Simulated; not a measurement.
# Ir2Ru3: one candidate of a structure search, part 2 of 4

The task: take a trial cell of Ir2Ru3 to zero force and stress.

DFT PBE, scalar-relativistic, plane waves, PAW.

### Step 4. Spin check on a coarse mesh

Contents of input.yaml:

```yaml
crystal:
  lattice:
    - [1.3614994956, 0.7860621003, 11.0092430814]
    - [-1.3614994956, 0.7860621003, 11.0092430814]
    - [0.0, -1.5721242006, 11.0092430814]
  atoms:
    - { symbol: Ru, position: [0.1990915979, 0.1990915979, 0.1990915979], spin: 1.0 }
    - { symbol: Ru, position: [0.8009084021, 0.8009084021, 0.8009084021], spin: 1.0 }
    - { symbol: Ru, position: [0.0, 0.0, 0.0], spin: 1.0 }
    - { symbol: Ir, position: [0.3999894613, 0.3999894613, 0.3999894613], spin: 1.0 }
    - { symbol: Ir, position: [0.6000105387, 0.6000105387, 0.6000105387], spin: 1.0 }
basis:
  ecutwfc: 420
kpoints:
  mp_grid: { grid: [6, 6, 6] }
hamiltonian:
  xc: pbe
scf:
  occupations: { method: gaussian, width: 0.1 }
  lower_state_search: "off"
output:
  forces: true
  stress: true
  eigenvalues: true
  populations: true
magnetization:
  spin_polarized: true
```

On the command line:

```sh
$ dft run input.yaml --threads 4 --pin off --max-ram 8192MiB --backend cpu --events-out ev --progress --plain --runs-dir out
```

Standard output, cut to the lines that bear on the results:

```text
[...]
SCF converged after 19 iterations
Magnetization: 0.0000 μB (41.0000 up, 41.0000 down)
Absolute magnetization: 0.0000 μB (∫|ρ↑−ρ↓|, with the PAW one-centre terms)
Spin contamination: 0.0000 ħ² per cell (⟨S²⟩ above its minimum at these occupations)
[...]
        0.000000      -0.027836      -0.000000
        0.000000      -0.000000       0.046372
  P = ⅓ Tr σ = -0.0031 GPa (-0.031 kbar)
--- Band table (eV; the first three rows and the last of 64) ---
[...]
--- Löwdin populations: 5 sites ---
  site symbol       q [e]    m [muB]
     0     Ru     15.9459     0.0000
     1     Ru     15.9459     0.0000
     2     Ru     15.9897     0.0000
     3     Ir     16.7316    -0.0000
     4     Ir     16.7316    -0.0000
  spilling = 0.007993 (of n_electrons = 82.000000)
```

It took 16 s on 4 threads of Intel Xeon at 2.50GHz (Skylake/Cascade Lake), shared host; peak memory 0.54 GiB.

By site:

```csv
atom,Löwdin electrons
Ru1,15.95
Ru2,15.95
Ru3,15.99
Ir4,16.73
Ir5,16.73
```

The Löwdin counts miss 0.66 of the 82 electrons, which the atomic orbitals do not span, so they are no charges.

The same cell is solved with trial moments on Ir and Ru. The largest site moment that stays is 0.00 μB and the cell's total 0.00 μB. The workflow keeps spin only above 0.25 μB on a site, so the next run goes without spin.

[end of part 2 of 4]
